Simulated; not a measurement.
# C₂H₁₀N₂OZr (built from SMILES C[O][Zr]([CH3])([NH2])[NH2]): a reaction path by the nudged elastic band

Aim: the minimum-energy path between two given structures and its highest point. Both ends were relaxed at PBE0-D4 in triple zeta.

Computed with an electronic-structure code, Gaussian basis. Level: PBE-D4/def2-SVP.

17 further runs of the same task are left out: 1 that didn't finish, 16 set aside as unsound or not needed.

### Step 1. Where the work starts

The first end: 16 atoms, charge 0, spin multiplicity 1.

Atoms are counted from 1 here; the program's logs count them from 0.

Bond lengths: Zr1–C2 2.247 Å, Zr1–O3 1.919 Å, Zr1–N6 2.046 Å, Zr1–N7 2.040 Å, C2–H8 1.096 Å, C2–H9 1.097 Å, C2–H10 1.097 Å, O3–C4 1.389 Å, C4–H5 1.095 Å, C4–H11 1.095 Å, C4–H12 1.096 Å, N6–H13 1.011 Å, N6–H14 1.012 Å, N7–H15 1.010 Å, N7–H16 1.013 Å. Angles: C2–Zr1–O3 106.5°, C2–Zr1–N6 105.3°, C2–Zr1–N7 108.1°, O3–Zr1–N6 114.0°, O3–Zr1–N7 112.3°, N6–Zr1–N7 110.2°, Zr1–C2–H8 111.3°, Zr1–C2–H9 111.7°, Zr1–C2–H10 111.6°, H8–C2–H9 107.5°, H8–C2–H10 107.4°, H9–C2–H10 107.0°, Zr1–O3–C4 168.4°, O3–C4–H5 110.6°, O3–C4–H11 110.5°, O3–C4–H12 111.1°, H5–C4–H11 108.1°, H5–C4–H12 108.3° and more.

As a file:

| atom | x (Å) | y (Å) | z (Å) |
| --- | --- | --- | --- |
| Zr1 | -0.1901 | 0.1697 | -0.4603 |
| C2 | 0.0749 | 2.1689 | 0.5300 |
| O3 | 0.0954 | -1.1544 | 0.8989 |
| C4 | 0.5542 | -2.1381 | 1.7647 |
| H5 | 0.8994 | -1.6934 | 2.7044 |
| N6 | 1.1940 | 0.1268 | -1.9660 |
| N7 | -2.0755 | 0.0905 | -1.2341 |
| H8 | -0.5699 | 2.2659 | 1.4114 |
| H9 | -0.1688 | 2.9936 | -0.1503 |
| H10 | 1.1093 | 2.3219 | 0.8608 |
| H11 | -0.2473 | -2.8476 | 1.9975 |
| H12 | 1.3868 | -2.6961 | 1.3215 |
| H13 | 1.0038 | 0.1105 | -2.9586 |
| H14 | 2.1948 | 0.0542 | -1.8377 |
| H15 | -2.8007 | -0.5907 | -1.0586 |
| H16 | -2.4605 | 0.8183 | -1.8237 |

The second end:

```
Zr   -0.09443   -0.55902   -0.56074
C     0.15392    1.74707    1.03142
O     0.01104   -2.45151   -0.20340
C     0.27485   -1.91628    1.09201
H     0.10573    0.70594    1.40547
N     1.50737    0.04773   -1.70981
N    -2.04427   -0.00710   -0.92229
H     0.70496    2.29179    1.79696
H    -0.84822    2.15454    0.92170
H     0.72582    1.84168    0.10245
H    -0.48918   -2.19514    1.82258
H     1.27821   -2.16347    1.44920
H     1.60009    0.82542   -2.34929
H     2.34931   -0.51040   -1.77972
H    -2.82377   -0.60487   -0.67795
H    -2.41142    0.79363   -1.41860
```

### Step 2. The band at PBE-D4/def2-SVP

neb/in.yaml

```yaml
crystal:
  periodic: [false, false, false]
  atoms:
    - {symbol: Zr, position_ang: [-0.190067, 0.169660, -0.460309]}
    - {symbol: C, position_ang: [0.074863, 2.168880, 0.530016]}
    - {symbol: O, position_ang: [0.095391, -1.154361, 0.898897]}
    - {symbol: C, position_ang: [0.554206, -2.138136, 1.764712]}
    - {symbol: H, position_ang: [0.899444, -1.693408, 2.704384]}
    - {symbol: N, position_ang: [1.194032, 0.126792, -1.965958]}
    - {symbol: N, position_ang: [-2.075529, 0.090527, -1.234102]}
    - {symbol: H, position_ang: [-0.569905, 2.265940, 1.411445]}
    - {symbol: H, position_ang: [-0.168783, 2.993607, -0.150265]}
    - {symbol: H, position_ang: [1.109331, 2.321924, 0.860818]}
    - {symbol: H, position_ang: [-0.247321, -2.847561, 1.997483]}
    - {symbol: H, position_ang: [1.386778, -2.696130, 1.321450]}
    - {symbol: H, position_ang: [1.003844, 0.110514, -2.958589]}
    - {symbol: H, position_ang: [2.194837, 0.054243, -1.837653]}
    - {symbol: H, position_ang: [-2.800665, -0.590743, -1.058621]}
    - {symbol: H, position_ang: [-2.460456, 0.818252, -1.823709]}
basis:
  gaussian: {orbitals: def2-SVP}
hamiltonian: {xc: pbe, dispersion: d4}
neb:
  images: 5
  climbing: true
  max_iterations: 25
  initial_path: idpp
  spring: 2.5
  final_atoms:
    - {symbol: Zr, position_ang: [-0.094426, -0.559020, -0.560741]}
    - {symbol: C, position_ang: [0.153919, 1.747069, 1.031424]}
    - {symbol: O, position_ang: [0.011037, -2.451511, -0.203398]}
    - {symbol: C, position_ang: [0.274850, -1.916278, 1.092013]}
    - {symbol: H, position_ang: [0.105733, 0.705943, 1.405469]}
    - {symbol: N, position_ang: [1.507368, 0.047728, -1.709810]}
    - {symbol: N, position_ang: [-2.044269, -0.007096, -0.922292]}
    - {symbol: H, position_ang: [0.704961, 2.291791, 1.796961]}
    - {symbol: H, position_ang: [-0.848218, 2.154535, 0.921701]}
    - {symbol: H, position_ang: [0.725816, 1.841681, 0.102454]}
    - {symbol: H, position_ang: [-0.489179, -2.195144, 1.822579]}
    - {symbol: H, position_ang: [1.278212, -2.163471, 1.449196]}
    - {symbol: H, position_ang: [1.600086, 0.825416, -2.349292]}
    - {symbol: H, position_ang: [2.349306, -0.510403, -1.779720]}
    - {symbol: H, position_ang: [-2.823774, -0.604867, -0.677945]}
    - {symbol: H, position_ang: [-2.411421, 0.793626, -1.418601]}
```

The run is started by

```
$ dft run in.yaml --threads 2 --pin off --events-out ev --progress --plain --max-ram 32768MiB --backend cpu
```

The program printed, cut to the lines that bear on the results:

```text
Functional definition: PBE
  name "PBE"
  cite "Perdew, Burke & Ernzerhof, Phys. Rev. Lett. 77, 3865 (1996) doi:10.1103/PhysRevLett.77.3865"
  parent pbe
[...]
1661 factors; their error is unknown
[...]
mean field -8534.00645848 eV, -313.6189527918 hartree, gradient 2.1e-5 eV, S^2 0.000000; 0 other end points of the search recorded, 0 dependent functions left out
[...]
reference -8534.00655937 eV, -313.6189564993 hartree; 28, 28 occupied and 123, 123 virtual orbitals, 1661 factors
[... from here to the last solve, the lines of the solves are left out (110 solves) ...]
WARN: NEB end point (image 0): max|allowed force component| = 6.953e-1 eV/Å (the criterion of neb.relax_end_points is 1.000e-2). That is over neb.f_tol: it is no minimum, so the barrier can be far off. Relax it first
WARN: NEB end point (image 6): max|allowed force component| = 6.225e-1 eV/Å (the criterion of neb.relax_end_points is 1.000e-2). That is over neb.f_tol: it is no minimum, so the barrier can be far off. Relax it first
NEB iter   1: max|band force component| = 3.422e0 eV/Å  barrier→ = 3.9186 eV  barrier← = 2.8301 eV  Δτ_max = 0.2000 Å  (234 SCF iters)
[...]
NEB iter   4: max|band force component| = 2.000e0 eV/Å  barrier→ = 1.4494 eV  barrier← = 0.3609 eV  Δτ_max = 0.2000 Å  (166 SCF iters)
[...]
NEB iter   7: max|band force component| = 1.564e0 eV/Å  barrier→ = 1.0768 eV  barrier← = -0.0117 eV  CI = image 4  Δτ_max = 0.2000 Å  (156 SCF iters)
[...]
NEB iter  10: max|band force component| = 1.402e-1 eV/Å  barrier→ = 1.4035 eV  barrier← = 0.3150 eV  CI = image 4  Δτ_max = 0.0405 Å  (158 SCF iters)
[...]
NEB iter  12: max|band force component| = 5.841e-2 eV/Å  barrier→ = 1.4003 eV  barrier← = 0.3118 eV  CI = image 4  Δτ_max = 0.0366 Å  (162 SCF iters)
[...]
WARN: NEB end point (image 0): the path dips 0.034604 eV below it before the top, so the barrier from the dip is that much higher. The path crosses a lower well, or the end point is a saddle point, which neb.relax_end_points tests for
WARN: NEB end point (image 6): the path dips 0.052263 eV below it before the top, so the barrier from the dip is that much higher. The path crosses a lower well, or the end point is a saddle point, which neb.relax_end_points tests for
Total energy: -8532.92503009 eV, -313.5792110315 hartree
Atom 0 at    -0.027745    -0.211549    -0.595772 Å, force     0.015438     0.000763     0.017994 eV/Å
Atom 1 at     0.043357     1.297061     1.293407 Å, force     0.014136    -0.006657    -0.001629 eV/Å
Atom 2 at     0.054022    -2.168508    -0.257724 Å, force    -0.005764    -0.024116     0.002301 eV/Å
Atom 3 at     0.117648    -1.726526     1.079239 Å, force    -0.000997     0.012206    -0.005540 eV/Å
Atom 4 at     0.077472    -0.133751     1.318642 Å, force    -0.003157    -0.007540    -0.007536 eV/Å
Atom 5 at     1.653674     0.328500    -1.657143 Å, force    -0.000426     0.003133    -0.002116 eV/Å
Atom 6 at    -1.862134     0.207335    -1.430185 Å, force    -0.009851     0.008461    -0.006908 eV/Å
Atom 7 at     0.014147     1.251616     2.401363 Å, force    -0.003833     0.001396    -0.003886 eV/Å
Atom 8 at    -0.847064     1.885576     0.982047 Å, force    -0.011414     0.008739     0.008073 eV/Å
Atom 9 at     0.968002     1.848244     1.019899 Å, force     0.003186     0.010541     0.000539 eV/Å
Atom 10 at    -0.753130    -2.034675     1.701737 Å, force    -0.007399    -0.002534    -0.009103 eV/Å
Atom 11 at     1.073490    -1.977697     1.592344 Å, force     0.013002     0.003004     0.005574 eV/Å
Atom 12 at     1.807383     1.147973    -2.257273 Å, force    -0.001331    -0.000699     0.002348 eV/Å
Atom 13 at     2.473708    -0.282168    -1.763676 Å, force     0.000942    -0.003467    -0.000439 eV/Å
Atom 14 at    -2.629931    -0.474225    -1.480065 Å, force    -0.001347    -0.000609    -0.000258 eV/Å
Atom 15 at    -2.162898     1.042795    -1.946841 Å, force    -0.001185    -0.002620     0.000586 eV/Å
Dipole moment:    -0.023487     0.548322    -0.046111 e Å
```

Run time: 6.6 min. Hardware: 2 threads, shared host.

The last band:

| image | path (Å) | energy (kcal/mol) | C2–H5 (Å) | Zr1–C4 (Å) | Zr1–C2 (Å) | C4–H5 (Å) |
| --- | --- | --- | --- | --- | --- | --- |
| 0 | 0.00 | 0.0 | 4.51 | 3.29 | 2.25 | 1.10 |
| 1 | 1.26 | -0.8 | 3.85 | 3.29 | 2.25 | 1.11 |
| 2 | 2.52 | 1.8 | 3.13 | 3.14 | 2.26 | 1.11 |
| 3 | 3.77 | 9.5 | 2.42 | 2.65 | 2.29 | 1.13 |
| 4 | 5.03 | 32.3 | 1.43 | 2.26 | 2.42 | 1.61 |
| 5 | 6.28 | 23.9 | 1.13 | 2.19 | 2.72 | 2.41 |
| 6 | 7.52 | 25.1 | 1.11 | 2.17 | 2.81 | 2.65 |

The highest image, 4:

```
Zr   -0.0277   -0.2115   -0.5958
C     0.0434    1.2971    1.2934
O     0.0540   -2.1685   -0.2577
C     0.1176   -1.7265    1.0792
H     0.0775   -0.1338    1.3186
N     1.6537    0.3285   -1.6571
N    -1.8621    0.2073   -1.4302
H     0.0141    1.2516    2.4014
H    -0.8471    1.8856    0.9820
H     0.9680    1.8482    1.0199
H    -0.7531   -2.0347    1.7017
H     1.0735   -1.9777    1.5923
H     1.8074    1.1480   -2.2573
H     2.4737   -0.2822   -1.7637
H    -2.6299   -0.4742   -1.4801
H    -2.1629    1.0428   -1.9468
```

### Step 3. Summary of results

```
                                                                       quantity                                                     value
                                                 PBE-D4/def2-SVP, 13 iterations  highest 32.3 kcal/mol (image 4), last end +25.1 kcal/mol
from earlier runs: barrier over the separately found saddle, CCSD(T)/def2-TZVPP                                             40.6 kcal/mol
```

In words: The highest image lies 32.3 kcal/mol above the first end, and it climbed, so it estimates the saddle. The ends are not quite minima at this level (largest force component 0.70 eV/Å), so the heights are unreliable: relaxing the first end would lower it and raise the barrier above it. The highest image is 8.3 kcal/mol below the CCSD(T) barrier in triple zeta, which comes from separate runs on the saddle.
